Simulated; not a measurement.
# CH₅GaSe: trial inputs and their diagnosis

Aim: try 3 inputs for CH₅GaSe as typed, read how each ends, and find what has to change.

The runs use an electronic-structure code, Gaussian basis; the settings change from run to run.

## (1) The molecule

The structure was relaxed beforehand with PBE0-D4 in a triple-zeta def2 set.

SMILES `C[Se][GaH2]`, 8 atoms, charge 0, spin multiplicity 1.

Atoms are counted from 1 here; the program's logs count them from 0.

Bond lengths: C1–Se2 1.961 Å, C1–H4 1.088 Å, C1–H5 1.088 Å, C1–H6 1.088 Å, Se2–Ga3 2.306 Å, Ga3–H7 1.560 Å, Ga3–H8 1.566 Å. Angles: Se2–C1–H4 108.4°, Se2–C1–H5 108.4°, Se2–C1–H6 110.3°, H4–C1–H5 109.9°, H4–C1–H6 109.9°, H5–C1–H6 109.9°, C1–Se2–Ga3 100.1°, Se2–Ga3–H7 117.1°, Se2–Ga3–H8 116.4°, H7–Ga3–H8 126.5°.

## (2) Input 1

in.yaml

```yaml
crystal:
  periodic: [false, false, false]
  atoms:
    - {symbol: C, position_ang: [-0.888659, 1.129451, -0.188497]}
    - {symbol: Se, position_ang: [1.055709, 0.879033, -0.164412]}
    - {symbol: Ga, position_ang: [1.165912, -1.390229, 0.231263]}
    - {symbol: H, position_ang: [-1.171313, 1.528281, -1.160450]}
    - {symbol: H, position_ang: [-1.153095, 1.837503, 0.594058]}
    - {symbol: H, position_ang: [-1.393457, 0.181207, -0.016121]}
    - {symbol: H, position_ang: [2.586928, -2.027465, 0.328393]}
    - {symbol: H, position_ang: [-0.202016, -2.137792, 0.375765]}
basis:
  gaussian: {orbitals: cc-pVTZ-DK}
total_charge: 1
magnetization: {spin_polarized: true, initial_magnetization: 1}
hamiltonian: {xc: {name: HF}}
correlation: {method: rpa}
scf: {lower_state_search: light}
smearing: {width: 0.1}
```

Launch:

```
$ dft run in.yaml --threads 4 --pin off --events-out ev --progress --plain --max-ram 10444MiB
```

Output:

```text
Error: YAML parse error: error: line 19 column 1: unknown field `smearing`, expected one of crystal, accuracy, basis, kpoints, hamiltonian, magnetization, projection, total_charge, correlation, batch, efield, external_charges, scf, relax, neb, saddle, md, ramp, phonons, dielectric, real_time, elastic, magnetic_configurations, gw, evaluate, workflow, output, checkpoint, execution
  --> <input>:19:1
   |
17 | correlation: {method: rpa}
18 | scf: {lower_state_search: light}
19 | smearing: {width: 0.1}
   | ^ unknown field `smearing`, expected one of crystal, accuracy, basis, kpoints, hamiltonian, magnetization, projection, total_charge, correlation, batch, efield, external_charges, scf, relax, neb, saddle, md, ramp, phonons, dielectric, real_time, elastic, magnetic_configurations, gw, evaluate, workflow, output, checkpoint, execution
```

Run time: 0.05 s. Hardware: 4 threads of Intel Xeon Platinum 8488C, shared host.

Diagnosis: The program refused the input. The input holds a key that doesn't belong there. It also asks for charge 1 and multiplicity 2, another species or state than the molecule above. To mend it, remove the key, or spell it as the input reference has it, and set charge and spin to those of the species named.

## (3) Input 2

in.yaml

```yaml
crystal:
  periodic: [false, false, false]
  atoms:
    - {symbol: C, position_ang: [-0.867713, 0.749658, 0.131961]}
    - {symbol: Se, position_ang: [1.224889, 0.996791, -0.247536]}
    - {symbol: Ga, position_ang: [1.244963, -1.396390, 0.258295]}
    - {symbol: H, position_ang: [-1.034346, 1.481696, -1.074435]}
    - {symbol: H, position_ang: [-1.333807, 1.954102, 0.572433]}
    - {symbol: H, position_ang: [-1.299375, -0.018588, -0.002799]}
    - {symbol: H, position_ang: [2.287738, -2.073588, 0.514850]}
    - {symbol: H, position_ang: [-0.310533, -2.353383, 0.477127]}
basis:
  gaussian: {orbitals: cc-pVTZ-DK, fitting: {mean_field: def2-universal-jkfit}}
hamiltonian: {xc: {name: HF}}
correlation: {method: mp2, frozen_orbitals: {C: 0}}
scf: {lower_state_search: off}
output: {forces: true}
```

Launched as before.

Output:

```text
Functional definition: HF
  name "HF"
  cite "Fock, Z. Phys. 61, 126 (1930) doi:10.1007/BF01340294"
  parent pbe
  exchange = exact_x
  correlation = 0
these checks for a lower state are left out or cut short: starts, cluster_reference, orbital_swaps, neighbouring_geometries, increment
Error: "frozen_orbitals" has no count for Se
```

It took 0.05 s on 4 threads of Intel Xeon Platinum 8488C, shared host.

Diagnosis: Refused before any calculation. Frozen orbitals are typed for one element alone, and the program wants a count for each. Its coordinates are also moved off the relaxed structure. Cure: leave frozen_orbitals out, or give every element a count that its core really has.

## (4) Input 3

in.yaml

```yaml
crystal:
  periodic: [false, false, false]
  atoms:
    - {symbol: C, position_ang: [-1.030625, 1.247475, -0.406489]}
    - {symbol: Se, position_ang: [0.875308, 0.924718, -0.457306]}
    - {symbol: Ga, position_ang: [1.188292, -1.559790, 0.374539]}
    - {symbol: H, position_ang: [-1.197494, 1.507176, -1.087107]}
    - {symbol: H, position_ang: [-1.016337, 1.905824, 0.699371]}
    - {symbol: H, position_ang: [-1.671630, 0.183441, -0.107668]}
    - {symbol: H, position_ang: [2.683769, -2.054430, 0.255910]}
    - {symbol: H, position_ang: [-0.388476, -2.025955, 0.252867]}
basis:
  gaussian: {orbitals: def2-TZVPP, final_grid: {core_spheres: 5, valence_spheres: 4, degree: 11}}
magnetization: {spin_polarized: true, initial_magnetization: 1}
hamiltonian: {xc: {name: B97M-V}}
```

The command is unchanged.

Output:

```text
Error: a molecule whose nuclei and cores have a total charge of 76 cannot have a net charge of 0 together with 1 unpaired electrons
```

Run time: 0.05 s. Hardware: 4 threads of Intel Xeon Platinum 8488C, shared host.

Diagnosis: Refused before any calculation. The number of unpaired electrons doesn't fit the electron count. Its coordinates are also moved off the relaxed structure. Fix: make charge and initial_magnetization agree: an even electron count takes an even number of unpaired electrons.

## (5) Summary

```
input              level    ended                                                                                    cause    time
    1     RPA/cc-pVTZ-DK  refused                                          the input holds a key that doesn't belong there  0.05 s
    2     MP2/cc-pVTZ-DK  refused  frozen orbitals are typed for one element alone, and the program wants a count for each  0.05 s
    3  B97M-V/def2-TZVPP  refused                          the number of unpaired electrons doesn't fit the electron count  0.05 s
```

**Reading.** 3 refused. A refusal costs next to no computing time.
